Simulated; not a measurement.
# Ga2O3: levels of theory, part 2 of 4

The task, for Ga2O3: compare levels of theory.

DFT LDA, scalar-relativistic, plane waves, PAW, and further levels as typed in the inputs. The steps go on from the part before.

## Step 3: Relaxing cell and atoms: PBE

input.yaml reads:

```yaml
crystal:
  lattice:
    - [6.107, -1.51855, 0.0]
    - [6.107, 1.51855, 0.0]
    - [-1.3859888959, 0.0, 5.630008738]
  atoms:
    - { symbol: Ga, position: [0.0905, 0.0905, 0.7946] }
    - { symbol: Ga, position: [0.9095, 0.9095, 0.2054] }
    - { symbol: Ga, position: [0.65866, 0.65866, 0.31402] }
    - { symbol: Ga, position: [0.34134, 0.34134, 0.68598] }
    - { symbol: O, position: [0.1645, 0.1645, 0.1098] }
    - { symbol: O, position: [0.8355, 0.8355, 0.8902] }
    - { symbol: O, position: [0.1733, 0.1733, 0.5632] }
    - { symbol: O, position: [0.8267, 0.8267, 0.4368] }
    - { symbol: O, position: [0.4959, 0.4959, 0.2566] }
    - { symbol: O, position: [0.5041, 0.5041, 0.7434] }
scf:
  occupations: { method: fixed }
output:
  forces: true
  stress: true
  eigenvalues: true
kpoints:
  mp_grid: { grid: [6, 6, 5] }
hamiltonian:
  xc: pbe
relax:
  f_tol: 0.003
  max_steps: 80
  cell: { stress_tol: 0.03 }
```

Command:

```bash
> dft run input.yaml --threads 4 --pin off --max-ram 16384MiB --backend cpu --events-out ev --progress --plain --runs-dir out
```

What it wrote:

```text
Warning: RAYON_NUM_THREADS=4 ignored (pool sized by the plan → 4); use --threads N
basis.fft_grid_basis auto: the FFT boxes are laid along the combinations [[1, -1, 0], [0, 1, 0], [0, 0, 1]] of the cell's own vectors, 3.037, 6.293 and 5.798 Å long. The dense box has 24×45×40 points. Along the cell's own vectors, as sized, it would have 45×45×40, 1.88 times as many. Of the 4 symmetry operations that the crystal satisfies within crystal.symmetry.tolerance (time reversal apart; of a slab, those that keep its plane) the dense box along the cell's own vectors carries 4, and the one as laid loses 2 of those. basis.fft_grid_basis: typed keeps the cell's own vectors: state it where this run's energies or levels are differenced outside the engine with another run's, or held beside a run that keeps those vectors.
Engine: dft, x86_64-unknown-linux-gnu
Pseudopotentials: kind: paw
Pseudopotential: Ga, paw, valence charge 13, recommended cutoff 420 eV (normal), Ga.paw
Pseudopotential: O, paw, valence charge 6, recommended cutoff 420 eV (normal), O.paw
Functional definition: PBE
  parameter kappa = 0.804
  parameter beta = 0.06672455060314922
  exchange = pbe_x(kappa = kappa, mu = beta*pi^2/3)
  correlation = pbe_c(beta = beta)
Crystal: 10 atoms, lattice volume = 104.423 Å³
Basis set: ecut = 420 eV, 2037 PW (Γ), FFT grids on a1−a2, a2, a3, exchange–correlation on 48×90×80 points (8 copies of the dense FFT grid, shifted against one another)
Bands: 54, of which v1, the nominal top of the filled ones, is band 44 counted from 1 (43 counted from 0)
Symmetry: 4 space group operations
Space group: C2/m (ITA 12), of the structure as read, at distance tolerance 4.7e-5 Å
k-points: 55 of 180
Non-local potential: Ga, projectors of the file, l = 0: 2, l = 1: 2, l = 2: 3, l = 3: 1
Non-local potential: O, projectors of the file, l = 0: 2, l = 1: 2, l = 2: 1
PAW form: soft (Blöchl's): semilocal exchange-correlation on the pseudo side does not see the compensation charge
PAW one-centre angular grid: Ga, 590 points (default); XC on 64 Gauss nodes
PAW one-centre angular grid: O, 110 points (default); XC on 64 Gauss nodes
Initial density: superposition of atomic densities (neutral atoms: chi_scale 0, normalization atom), corrected by the library's trained network
Initial wavefunctions: pseudopotential atomic-orbital guess
Functional: x = pbe(κ = 0.804, μ = 0.2195149727645171), c = pbe(β = 0.06672455060314922)
SCF iter   1: F=—  HF=-18539.970445 eV  |F-HF|=—  |Δ(HF+E_count)|=         —  Δρ=1.11e-3  dr2=4.20e-4  ethr=1.77e-3  ⟨swp⟩=4.9  Hψ=9358  notcnv=0  defer=437
preconditioner: auto → Resta (q_TF=auto, 2.652 Å⁻¹)  ε∞=4.7  [insulator: Δε(μ)=2.455 eV  Ē_g=17.840 eV  n_scr=34 (ndim 8)  ℏωp=34.1 eV  f_vac=0.014  ε∞_Penn≈4.7]
SCF iter   2: F=—  HF=-18539.971447 eV  |F-HF|=—  |Δ(HF+E_count)|=   1.00e-3  Δρ=5.93e-4  dr2=1.36e-4  ethr=4.77e-7  ⟨swp⟩=2.9  Hψ=6379  notcnv=0  defer=440
SCF iter   3: F=—  HF=-18539.971891 eV  |F-HF|=—  |Δ(HF+E_count)|=   4.44e-4  Δρ=2.26e-4  dr2=3.69e-5  ethr=1.54e-7  ⟨swp⟩=2.0  Hψ=5266  notcnv=0  defer=439
SCF iter   4: F=—  HF=-18539.971987 eV  |F-HF|=—  |Δ(HF+E_count)|=   9.53e-5  Δρ=6.55e-5  dr2=3.88e-6  ethr=4.19e-8  ⟨swp⟩=2.0  Hψ=4849  notcnv=0  defer=257
SCF iter   5: F=—  HF=-18539.971990 eV  |F-HF|=—  |Δ(HF+E_count)|=   2.73e-6  Δρ=3.05e-5  dr2=9.20e-7  ethr=4.41e-9  ⟨swp⟩=2.0  Hψ=5097  notcnv=0  defer=260
SCF iter   6: F=—  HF=-18539.971990 eV  |F-HF|=—  |Δ(HF+E_count)|=   3.57e-7  Δρ=1.33e-5  dr2=1.54e-7  ethr=1.05e-9  ⟨swp⟩=2.0  Hψ=5030  notcnv=0  defer=260
SCF iter   7: F=-18539.971990 eV  HF=-18539.971990 eV  |F-HF|=6.90e-9  |Δ(HF+E_count)|=   6.31e-8  Δρ=3.93e-6  dr2=1.04e-8  ethr=1.14e-10  ⟨swp⟩=10.9  Hψ=14025  notcnv=0
SCF 1 converged in 7 iterations: F = -18539.971990 eV  dr2 = 1.04e-8
relax step   1: F+E_penalty+E_count = -18539.97198995 eV  Δ(F+E_penalty+E_count) = +0.000e0 eV  max|allowed force component| = 2.047e-1 eV/Å  Δτ_max = 0.0000 Å  P = +9.555 GPa  Ω = 104.423 Å³  (7 SCF iters, dr2 threshold 1.00e-7 eV, accepted)
Crystal: 10 atoms, lattice volume = 107.401 Å³
Basis set: ecut = 420 eV, 2085 PW (Γ), FFT grids on a1−a2, a2, a3, exchange–correlation on 48×90×80 points (8 copies of the dense FFT grid, shifted against one another)
Initial density: handed on by an earlier stage of this run
Initial wavefunctions: those handed on with the density
iter 1 solved again at ethr=2.33e-5 eV; its pass at ethr=3.10e-3 eV (dr2=2.05e-2 eV) is discarded
SCF iter   1: F=—  HF=-18540.078536 eV  |F-HF|=—  |Δ(HF+E_count)|=         —  Δρ=5.01e-3  dr2=1.98e-2  ethr=2.33e-5  ⟨swp⟩=1.8  Hψ=11221  notcnv=0  defer=437
preconditioner: auto → Resta (q_TF=auto, 2.639 Å⁻¹)  ε∞=4.7  [insulator: Δε(μ)=2.200 eV  Ē_g=17.570 eV  n_scr=34 (ndim 8)  ℏωp=33.6 eV  f_vac=0.021  ε∞_Penn≈4.7]
SCF iter   2: F=—  HF=-18540.073216 eV  |F-HF|=—  |Δ(HF+E_count)|=   5.32e-3  Δρ=1.58e-3  dr2=1.83e-3  ethr=2.25e-5  ⟨swp⟩=2.2  Hψ=5160  notcnv=0  defer=440
SCF iter   3: F=—  HF=-18540.073201 eV  |F-HF|=—  |Δ(HF+E_count)|=   1.48e-5  Δρ=7.80e-4  dr2=5.80e-4  ethr=2.08e-6  ⟨swp⟩=1.1  Hψ=2752  notcnv=0  defer=438
SCF iter   4: F=—  HF=-18540.073408 eV  |F-HF|=—  |Δ(HF+E_count)|=   2.07e-4  Δρ=2.14e-4  dr2=3.62e-5  ethr=6.60e-7  ⟨swp⟩=2.0  Hψ=4842  notcnv=0  defer=440
SCF iter   5: F=—  HF=-18540.073423 eV  |F-HF|=—  |Δ(HF+E_count)|=   1.45e-5  Δρ=1.41e-4  dr2=1.64e-5  ethr=4.11e-8  ⟨swp⟩=2.0  Hψ=5163  notcnv=0  defer=440
SCF iter   6: F=-18540.073422 eV  HF=-18540.073422 eV  |F-HF|=3.16e-7  |Δ(HF+E_count)|=   7.97e-7  Δρ=1.91e-5  dr2=3.18e-7  ethr=1.14e-9  ⟨swp⟩=8.7  Hψ=17052  notcnv=0
SCF 2 converged in 6 iterations: F = -18540.073422 eV  dr2 = 3.18e-7
relax step   2: F+E_penalty+E_count = -18540.07342226 eV  Δ(F+E_penalty+E_count) = -1.014e-1 eV  max|allowed force component| = 1.308e-1 eV/Å  Δτ_max = 0.0152 Å  P = +3.720 GPa  Ω = 107.401 Å³  energy of the carried Pulay correction = -1.418e-2 eV  (6 SCF iters, dr2 threshold 1.00e-6 eV, accepted)
Crystal: 10 atoms, lattice volume = 109.261 Å³
Basis set: ecut = 420 eV, 2133 PW (Γ), FFT grids on a1−a2, a2, a3, exchange–correlation on 48×90×80 points (8 copies of the dense FFT grid, shifted against one another)
iter 1 solved again at ethr=9.62e-6 eV; its pass at ethr=3.10e-3 eV (dr2=8.46e-3 eV) is discarded
SCF iter   1: F=—  HF=-18540.090552 eV  |F-HF|=—  |Δ(HF+E_count)|=         —  Δρ=3.22e-3  dr2=8.39e-3  ethr=9.62e-6  ⟨swp⟩=1.9  Hψ=11660  notcnv=0  defer=432
preconditioner: auto → Resta (q_TF=auto, 2.632 Å⁻¹)  ε∞=4.7  [insulator: Δε(μ)=2.043 eV  Ē_g=17.438 eV  n_scr=34 (ndim 8)  ℏωp=33.3 eV  f_vac=0.022  ε∞_Penn≈4.7]
SCF iter   2: F=—  HF=-18540.088243 eV  |F-HF|=—  |Δ(HF+E_count)|=   2.31e-3  Δρ=9.19e-4  dr2=6.68e-4  ethr=9.54e-6  ⟨swp⟩=2.2  Hψ=5202  notcnv=0  defer=440
SCF iter   3: F=—  HF=-18540.088380 eV  |F-HF|=—  |Δ(HF+E_count)|=   1.36e-4  Δρ=4.74e-4  dr2=2.28e-4  ethr=7.59e-7  ⟨swp⟩=1.0  Hψ=2738  notcnv=0  defer=316
SCF iter   4: F=—  HF=-18540.088416 eV  |F-HF|=—  |Δ(HF+E_count)|=   3.60e-5  Δρ=1.03e-4  dr2=9.00e-6  ethr=2.59e-7  ⟨swp⟩=2.0  Hψ=4766  notcnv=0  defer=440
SCF iter   5: F=—  HF=-18540.088424 eV  |F-HF|=—  |Δ(HF+E_count)|=   7.91e-6  Δρ=8.53e-5  dr2=6.10e-6  ethr=1.14e-9  ⟨swp⟩=11.1  Hψ=17638  notcnv=0
SCF iter   6: F=-18540.088422 eV  HF=-18540.088422 eV  |F-HF|=1.23e-7  |Δ(HF+E_count)|=   1.41e-6  Δρ=1.36e-5  dr2=1.55e-7  ethr=1.14e-9  ⟨swp⟩=4.0  Hψ=14117  notcnv=0
SCF 3 converged in 6 iterations: F = -18540.088422 eV  dr2 = 1.55e-7
relax step   3: F+E_penalty+E_count = -18540.08842230 eV  Δ(F+E_penalty+E_count) = -1.500e-2 eV  max|allowed force component| = 2.241e-2 eV/Å  Δτ_max = 0.0056 Å  P = +0.246 GPa  Ω = 109.261 Å³  energy of the carried Pulay correction = -2.285e-2 eV  (6 SCF iters, dr2 threshold 1.00e-6 eV, accepted)
[... 10 lines left out ...]
relax step   4: F+E_penalty+E_count = -18540.08825523 eV  Δ(F+E_penalty+E_count) = +1.671e-4 eV  max|allowed force component| = 1.164e-2 eV/Å  Δτ_max = 0.0046 Å  P = -0.015 GPa  Ω = 109.378 Å³  energy of the carried Pulay correction = -2.339e-2 eV  (6 SCF iters, dr2 threshold 3.05e-7 eV, accepted)
[... 10 lines left out ...]
relax step   5: F+E_penalty+E_count = -18540.08843871 eV  Δ(F+E_penalty+E_count) = -1.835e-4 eV  max|allowed force component| = 1.677e-2 eV/Å  Δτ_max = 0.0024 Å  P = -0.003 GPa  Ω = 109.346 Å³  energy of the carried Pulay correction = -2.324e-2 eV  (6 SCF iters, dr2 threshold 1.74e-8 eV, accepted)
[... 9 lines left out ...]
relax step   6: F+E_penalty+E_count = -18540.08843117 eV  Δ(F+E_penalty+E_count) = +7.543e-6 eV  max|allowed force component| = 2.166e-3 eV/Å  Δτ_max = 0.0013 Å  P = +0.001 GPa  Ω = 109.351 Å³  energy of the carried Pulay correction = -2.326e-2 eV  (6 SCF iters, dr2 threshold 1.76e-8 eV, accepted)
[... 13 lines left out ...]
relax step   7: F+E_penalty+E_count = -18540.11777044 eV  Δ(F+E_penalty+E_count) = -2.934e-2 eV  max|allowed force component| = 3.297e-3 eV/Å  Δτ_max = 0.0000 Å  P = +0.423 GPa  Ω = 109.351 Å³  stress off target by 4.65e-1 GPa  SCF on the basis re-selected at this cell (its energy is not comparable with the rows above)  (9 SCF iters)
[... 11 lines left out ...]
relax step   8: F+E_penalty+E_count = -18540.11688342 eV  Δ(F+E_penalty+E_count) = +8.870e-4 eV  max|allowed force component| = 2.206e-3 eV/Å  Δτ_max = 0.0030 Å  P = +0.022 GPa  Ω = 109.626 Å³  energy of the carried Pulay correction = -1.283e-3 eV  (5 SCF iters, dr2 threshold 5.40e-7 eV, accepted)
[... 9 lines left out ...]
relax step   9: F+E_penalty+E_count = -18540.11680033 eV  Δ(F+E_penalty+E_count) = +8.309e-5 eV  max|allowed force component| = 1.064e-3 eV/Å  Δτ_max = 0.0006 Å  P = -0.000 GPa  Ω = 109.644 Å³  energy of the carried Pulay correction = -1.369e-3 eV  (5 SCF iters, dr2 threshold 3.21e-9 eV, accepted)
iter 1 solved again at ethr=5.40e-8 eV; its pass at ethr=3.10e-3 eV (dr2=4.75e-5 eV) is discarded
SCF iter   1: F=—  HF=-18540.117732 eV  |F-HF|=—  |Δ(HF+E_count)|=         —  Δρ=1.53e-4  dr2=6.43e-7  ethr=5.40e-8  ⟨swp⟩=3.1  Hψ=17067  notcnv=0  defer=440
preconditioner: auto → Resta (q_TF=auto, 2.630 Å⁻¹)  ε∞=4.6  [insulator: Δε(μ)=2.032 eV  Ē_g=17.439 eV  n_scr=34 (ndim 8)  ℏωp=33.3 eV  f_vac=0.020  ε∞_Penn≈4.6]
SCF iter   2: F=—  HF=-18540.118090 eV  |F-HF|=—  |Δ(HF+E_count)|=   3.58e-4  Δρ=7.73e-5  dr2=1.71e-7  ethr=7.31e-10  ⟨swp⟩=2.0  Hψ=5130  notcnv=0  defer=320
SCF iter   3: F=—  HF=-18540.118167 eV  |F-HF|=—  |Δ(HF+E_count)|=   7.68e-5  Δρ=1.11e-5  dr2=1.53e-8  ethr=1.94e-10  ⟨swp⟩=3.0  Hψ=5356  notcnv=0  defer=320
SCF iter   4: F=—  HF=-18540.118168 eV  |F-HF|=—  |Δ(HF+E_count)|=   1.34e-6  Δρ=8.32e-7  dr2=2.14e-10  ethr=1.74e-11  ⟨swp⟩=2.0  Hψ=4956  notcnv=0  defer=320
SCF iter   5: F=-18540.118168 eV  HF=-18540.118168 eV  |F-HF|=1.04e-9  |Δ(HF+E_count)|=   1.80e-9  Δρ=3.85e-7  dr2=3.36e-11  ethr=1.00e-12  ⟨swp⟩=10.8  Hψ=14626  notcnv=0
SCF 10 converged in 5 iterations: F = -18540.118168 eV  dr2 = 3.36e-11
relax step  10: F+E_penalty+E_count = -18540.11816826 eV  Δ(F+E_penalty+E_count) = -1.368e-3 eV  max|allowed force component| = 1.042e-3 eV/Å  Δτ_max = 0.0000 Å  P = +0.008 GPa  Ω = 109.644 Å³  stress off target by 1.72e-2 GPa  SCF on the basis re-selected at this cell (its energy is not comparable with the rows above)  (5 SCF iters)
basis re-selected at this cell: Δ(F+E_penalty+E_count) = -1.368e-3 eV, ΔP = +0.009 GPa vs the last step (what re-selecting the basis moved, of the pressure what is left beyond the Pulay correction that the steps carried, after the strain that the cell walked since its last selection, with what the two solves' SCF thresholds leave and, on support functions, any second-order correction that the steps lacked; it is no measure of the basis error at this ecutwfc). This SCF's stress stands 1.72e-2 GPa from its target on what of the cell is left free (relax.cell.stress_tol is 3.00e-2 GPa) and its largest allowed force component is 1.04e-3 eV/Å (relax.f_tol is 3.00e-3 eV/Å): within both
SCF converged after 5 iterations
Free energy (F): -18540.118168 eV
Harris-Foulkes:  -18540.118168 eV  (|F-HF|=1.04e-9)
Internal energy: -18540.118168 eV  (E = F + TS)
E sigma→0 (E₀):  -18540.118168 eV
Fermi energy:    7.537505 eV
--- Per-component energies (eV) ---
  E_band       = -146.369994
  E_kinetic    = 1514.175853
  E_local      = -9271.452577  (includes V_loc(G=0)·N_el)
  E_nonlocal   = 2020.199079
  E_hartree    = 4150.896224
  E_xc         = -710.594343
  E_vxc        = -787.661841  (∫ρ·V_xc dr)
  E_paw        = -8942.045884  (= ΣΔE_a)
  E_vpaw       = -1923.437118  (= ΣTr[D̂ρ^β])
  E_aug_tail   = 0.014302  (compensation charges beyond the density's cutoff)
  E_ewald      = -7301.310822
  E_smearing   = -0.000000  (= −TS)
  E_closure    = -0.000000  (closes the sum)
  Σ components = -18540.118168   (vs F -18540.118168, Δ=0.00e0)
--- Forces (eV/Å), atoms counted from 1 ---
  atom   1  Ga    -0.00005829     0.00000000     0.00007694
  atom   2  Ga     0.00005829    -0.00000000    -0.00007694
  atom   3  Ga     0.00016579     0.00000000     0.00029546
  atom   4  Ga    -0.00016579    -0.00000000    -0.00029546
  atom   5  O      0.00005251    -0.00000000    -0.00104186
  atom   6  O     -0.00005251     0.00000000     0.00104186
  atom   7  O     -0.00040483     0.00000000     0.00068473
  atom   8  O      0.00040483    -0.00000000    -0.00068473
  atom   9  O     -0.00099924     0.00000000    -0.00031100
  atom  10  O      0.00099924    -0.00000000     0.00031100
  max |Σ_I F_I| component: 2.17e-19 eV/Å
--- Stress (GPa, compression-positive) ---
        0.016755       0.000000       0.002489
        0.000000       0.005245      -0.000000
        0.002489      -0.000000       0.002410
  P = ⅓ Tr σ = 0.0081 GPa (0.081 kbar)
--- Band table (eV; the first three rows and the last of 55) ---
  k-point 0: bands = ["-11.0495", "-10.0023", "-9.9731", "-9.8696", "-9.4256", "-9.4236", "-5.4237", "-5.3953", "-5.3906", "-5.3331", "-5.2430", "-5.2427", "-5.2276", "-5.2268", "-5.1677", "-5.0620", "-5.0499", "-5.0466", "-5.0283", "-5.0140", "-5.0071", "-4.9702", "-4.9586", "-4.8433", "-4.7154", "-4.6457", "0.7458", "1.7815", "2.8634", "3.5612", "4.1803", "4.9759", "5.1092", "5.4225", "5.6415", "5.6973", "5.9655", "6.0130", "6.5837", "6.8615", "6.9025", "7.0929", "7.2727", "7.5375", "9.5699", "12.9334", "13.8514", "14.0248", "15.1153", "15.9721", "16.5563", "16.7742", "18.5458", "19.5799"]
  k-point 1: bands = ["-10.9833", "-10.1228", "-9.9851", "-9.8088", "-9.4761", "-9.3899", "-5.4139", "-5.3966", "-5.3916", "-5.3319", "-5.2937", "-5.2424", "-5.2340", "-5.2148", "-5.1654", "-5.0642", "-5.0616", "-5.0574", "-5.0466", "-5.0185", "-5.0058", "-4.9573", "-4.9564", "-4.8180", "-4.7858", "-4.5266", "0.9124", "1.9754", "2.6791", "3.5806", "4.2567", "4.9835", "5.2492", "5.3147", "5.5870", "5.6079", "5.8426", "5.9766", "6.4164", "6.8336", "6.9131", "6.9408", "7.1931", "7.3046", "10.2430", "13.0900", "13.6518", "14.1470", "14.9419", "15.9939", "16.4453", "16.9950", "18.8653", "19.5573"]
  k-point 2: bands = ["-10.8291", "-10.3380", "-9.9965", "-9.7351", "-9.5087", "-9.3943", "-5.3979", "-5.3937", "-5.3917", "-5.3540", "-5.3227", "-5.2900", "-5.2174", "-5.1908", "-5.1675", "-5.0822", "-5.0794", "-5.0713", "-5.0503", "-5.0283", "-5.0042", "-4.9558", "-4.9282", "-4.8427", "-4.7834", "-4.4186", "1.3702", "2.0171", "2.6129", "3.4815", "4.3966", "4.9224", "5.0754", "5.3939", "5.5389", "5.6234", "5.7099", "6.0228", "6.1268", "6.2831", "6.9274", "6.9941", "7.0152", "7.2685", "11.4197", "12.5642", "13.7753", "14.3343", "15.0133", "15.3535", "17.0279", "17.1675", "18.9530", "18.9891"]
  k-point 54: bands = ["-10.6786", "-10.3378", "-10.1331", "-9.8022", "-9.5522", "-9.3388", "-5.4100", "-5.4030", "-5.3996", "-5.3742", "-5.3322", "-5.3130", "-5.2224", "-5.2130", "-5.1874", "-5.1665", "-5.0808", "-5.0798", "-5.0655", "-5.0554", "-5.0020", "-4.9790", "-4.9542", "-4.9010", "-4.4714", "-4.2526", "1.7436", "2.1430", "2.6756", "3.1339", "4.0816", "4.5357", "4.8614", "4.8928", "5.3119", "5.5193", "5.7735", "6.3362", "6.6202", "6.8556", "6.8988", "6.9214", "6.9868", "7.5323", "12.1528", "12.6861", "13.2236", "13.7467", "14.3054", "15.2322", "16.9649", "17.3548", "18.8422", "19.4641"]
--- Relaxed structure (8 steps of the walk, 8 accepted, 2 SCFs on fresh bases) ---
  F+E_penalty+E_count = -18540.11816826 eV   max|allowed force component| = 1.042e-3 eV/Å   (the final SCF, on the basis selected at the relaxed cell)
  cell:  # Å, volume = 109.6439 Å³
    - [6.22674387408394, -1.5418019918824524, 0.011182577605901965]
    - [6.22674387408394, 1.5418019918824524, 0.011182577605901951]
    - [-1.4028557159749626, -2.5928717317472313e-17, 5.707857112432775]
  atoms:
    - { symbol: Ga, position: [0.08991678069603073, 0.08991678069603071, 0.7947154618144463] }
    - { symbol: Ga, position: [0.9100832193039692, 0.9100832193039692, 0.2052845381855538] }
    - { symbol: Ga, position: [0.6585013132426809, 0.6585013132426809, 0.3141549709935021] }
    - { symbol: Ga, position: [0.3414986867573192, 0.3414986867573192, 0.685845029006498] }
    - { symbol: O, position: [0.16349613532576107, 0.16349613532576107, 0.10920716480389189] }
    - { symbol: O, position: [0.8365038646742391, 0.8365038646742391, 0.890792835196108] }
    - { symbol: O, position: [0.17369829200174722, 0.17369829200174722, 0.5643405154026588] }
    - { symbol: O, position: [0.8263017079982528, 0.8263017079982528, 0.4356594845973413] }
    - { symbol: O, position: [0.4960236689735428, 0.4960236689735428, 0.2566975367388056] }
    - { symbol: O, position: [0.5039763310264572, 0.5039763310264572, 0.7433024632611944] }
```

Run time: 38 s. Hardware: 4 threads of Intel Xeon Platinum 8375C at 2.90GHz (Ice Lake), shared host; peak memory 0.66 GiB.

The steps of the relaxation:

```
step  energy from step 1 (eV/cell)  largest force component (eV/Å)  pressure (GPa)  volume (Å³)
   1                        0.0000                          0.2047            9.55       104.42
   2                       -0.1014                          0.1308            3.72       107.40
   3                       -0.1164                          0.0224            0.25       109.26
   4                       -0.1163                          0.0116           -0.01       109.38
   5                       -0.1164                          0.0168            0.00       109.35
   6                       -0.1164                          0.0022            0.00       109.35
   7                       -0.1458                          0.0033            0.42       109.35
   8                       -0.1449                          0.0022            0.02       109.63
   9                       -0.1448                          0.0011            0.00       109.64
  10                       -0.1462                          0.0010            0.01       109.64
```

Step 1 is the start. Steps 7, 10 each repeat the geometry before them on a plane-wave basis chosen anew, so the energy can jump there without any move.

Lengths and angles in the start's conventional setting:

|  | before | after | change |
| --- | --- | --- | --- |
| a (Å) | 12.214 | 12.454 | +2.0 % |
| b (Å) | 3.037 | 3.084 | +1.5 % |
| c (Å) | 5.798 | 5.878 | +1.4 % |
| β (°) | 103.83 | 103.71 | -0.1 % |
| volume (Å³/atom) | 10.44 | 10.96 | +5.0 % |
| shortest distance (Å) | 1.832 | 1.858 | +1.4 % |
| space group (0.01 Å) | C2/m | C2/m | same |

Forces and stress were held to the start's 4 operations: a distortion of lower symmetry was not tested.

[end of part 2 of 4]
